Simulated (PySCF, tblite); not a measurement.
**ethyl butyl ether (C6H14O): geometry, infrared bands, NMR shifts, spin-spin couplings, electronic excitations and core binding energies**

What infrared bands, NMR shifts, spin-spin couplings, electronic excitations and core binding energies should ethyl butyl ether (C6H14O) (`CCCCOCC`) show?

The runs use tblite 0.8.0 and PySCF 2.14.0, with density-fitted response routines of our own; the level of theory stands in each step. All values are computed, except where a source is named. Atoms count from 0, in the outputs and in this text.

**1. The molecule as given**

21 atoms, charge 0, multiplicity 1; geometry from: GFN2-xTB.

Bonds of the start (Å): C0–C1 1.52, C1–C2 1.53, C2–C3 1.52, C3–O4 1.41, O4–C5 1.41, C5–C6 1.52, C0–H7 1.09, C0–H8 1.09, C0–H9 1.09, C1–H10 1.09, C1–H11 1.09, C2–H12 1.09, C2–H13 1.09, C3–H14 1.10, C3–H15 1.10, C5–H16 1.10, C5–H17 1.10, C6–H18 1.09, C6–H19 1.09, C6–H20 1.09.

**2. Vibrational analysis with GFN2-xTB**

Job settings and geometry (Å):

```
{"job": {"kind": "ir", "xc": "GFN2-xTB", "basis": "xTB"}, "charge": 0, "multiplicity": 1}
C     -3.205346    -0.615831    -0.232988
C     -1.804702    -0.504523     0.355228
C     -1.223176     0.895374     0.173341
C      0.206652     0.988080     0.693982
O      1.039327     0.184371    -0.106918
C      2.382956     0.178770     0.311255
C      3.170221    -0.757502    -0.590870
H     -3.603110    -1.617911    -0.089842
H     -3.879073     0.092563     0.245230
H     -3.187690    -0.403526    -1.299562
H     -1.836438    -0.745370     1.420603
H     -1.141288    -1.220124    -0.131871
H     -1.837133     1.627260     0.702256
H     -1.216943     1.150205    -0.887441
H      0.555342     2.034090     0.664558
H      0.252984     0.649097     1.742449
H      2.447365    -0.157367     1.359392
H      2.797234     1.199784     0.262177
H      3.105376    -0.419252    -1.621032
H      4.212431    -0.781084    -0.284939
H      2.756090    -1.760162    -0.530776
```

**Question.** This job is followed by: PBE0-D3(BJ)/def2-SVP geometry optimisation, gas phase; GIAO PBE0/pcSseg-1 NMR shielding, non-relativistic, gas phase; B3LYP/pcJ-1 indirect spin-spin coupling, non-relativistic, gas phase; TDDFT CAM-B3LYP/def2-SVPD, vertical, gas phase, core orbitals frozen in the response; GIAO PBE/pcSseg-1 NMR shielding, non-relativistic, gas phase; delta-SCF UKS SCAN, pcX-2 on the ionised atom, pcseg-1 elsewhere, spin-free X2C. Predict these results of the whole session: strongest single infrared mode (GFN2-xTB); zero-point energy (GFN2-xTB); point group; rotational constants (main isotopes); ¹³C shifts against TMS (PBE0/pcSseg-1); ¹H shifts against TMS (PBE0/pcSseg-1, means over atoms taken as alike); ¹⁷O shifts against H2O (PBE0/pcSseg-1); largest coupling of the table (B3LYP/pcJ-1); lowest singlet (CAM-B3LYP/def2-SVPD); brightest single state of those computed; lowest triplet; vertical ionisation energy (ΔSCF); C1s binding energies, SCAN/pcX-2; O1s binding energies, SCAN/pcX-2; range of the shift of O4.

The runs gave:

| quantity | value |
| --- | --- |
| strongest single infrared mode (GFN2-xTB) | 2860 cm⁻¹, 127 km/mol |
| zero-point energy (GFN2-xTB) | 119.2 kcal/mol |
| point group | C1 |
| rotational constants (main isotopes) | 6.14, 1.02, 0.92 GHz |
| ¹³C shifts against TMS (PBE0/pcSseg-1) | 72.8, 68.2, 35.6, 23.3, 17.4, 16.4 ppm |
| ¹H shifts against TMS (PBE0/pcSseg-1, means over atoms taken as alike) | 3.25, 3.22, 1.35, 1.30, 1.22, 0.96 ppm |
| ¹⁷O shifts against H2O (PBE0/pcSseg-1) | 54.3 ppm |
| largest coupling of the table (B3LYP/pcJ-1) | ¹J(C,H) C3–H14, 141.4 Hz |
| lowest singlet (CAM-B3LYP/def2-SVPD) | 7.17 eV (173 nm), f = 0.033 |
| brightest single state of those computed | state 3, 8.11 eV, f = 0.038 |
| lowest triplet | 6.98 eV |
| vertical ionisation energy (ΔSCF) | 9.61 eV |
| C1s binding energies, SCAN/pcX-2 | C5 291.97, C3 291.80, C6 290.63, C0 290.42, C2 290.38, C1 290.29 eV |
| O1s binding energies, SCAN/pcX-2 | O4 538.05 eV |
| range of the shift of O4 | 54.3 to 72.0 ppm |

**Reading.** All 57 modes are real, so the xTB geometry is a minimum. The strongest single mode, at 2860 cm⁻¹, is carried by H16, H17, H15, H14. GFN2-xTB is a fitted tight-binding method: band positions and strengths are rough. Its intensities can rank the bands wrongly. At PBE0/pcSseg-1: Shielding is most anisotropic at C5 (span 80 ppm, paramagnetic term -127 ppm). Of the pairs tabulated at B3LYP/pcJ-1, C3–H14 (mean over like pairs) couples most strongly (141.4 Hz; Fermi contact 140.3 Hz). Couplings across rotatable bonds belong to this one conformer; where others are populated, the observed values are averages, and the simulated multiplets take (2 J gauche + J anti)/3 across rotating chain bonds. The first singlet state (HOMO→LUMO 0.83) lies at 7.17 eV and is weak; of the 10 states computed, the strongest absorption comes from states 9 to 10 together at 9.21 eV (the last computed, so partners may be missing). The lowest triplet lies 0.19 eV below the lowest singlet (triplets in Tamm-Dancoff, singlets in full TDDFT). At CAM-B3LYP/def2-SVPD, the highest states lie near or above the ionisation energy, where they hang on the basis. ΔSCF puts the ionisation energy at 9.61 eV, 0.81 eV above −ε(HOMO). The dipole moment, 1.08 D, compares with 1.22 D measured (one conformer here). The C1s levels kept as sound span 1.68 eV, from C1 (sp3 CH2) up to C5 (sp3 CH2 bonded to O). In ppm, O4 moves most: its shift spreads over 17.7 ppm, from 54.3 (PBE0/pcSseg-1) to 72.0 (PBE/pcSseg-1).

**Sources of the measured values.**

From Muller, Mokrushina, Arlt, J. Chem. Eng. Data 57 (2012) 1231, supporting information: dipole moment (phase not stated) 1.22 D.

Time and hardware: 6 of the runs behind this (PySCF; inputs of 21 atoms) took 41 s to 3 min of wall time each (median 90 s), on one thread (processor not recorded). For example: PBE0/pcSseg-1 NMR shielding, 41 s; PBE/pcSseg-1 NMR shielding, 54 s; PBE0-D3(BJ)/def2-SVP geometry optimisation, 64 s; B3LYP/pcJ-1 indirect spin-spin coupling, 2.1 min; TDDFT CAM-B3LYP/def2-SVPD, 3 min. Each time covers all that its run computed.
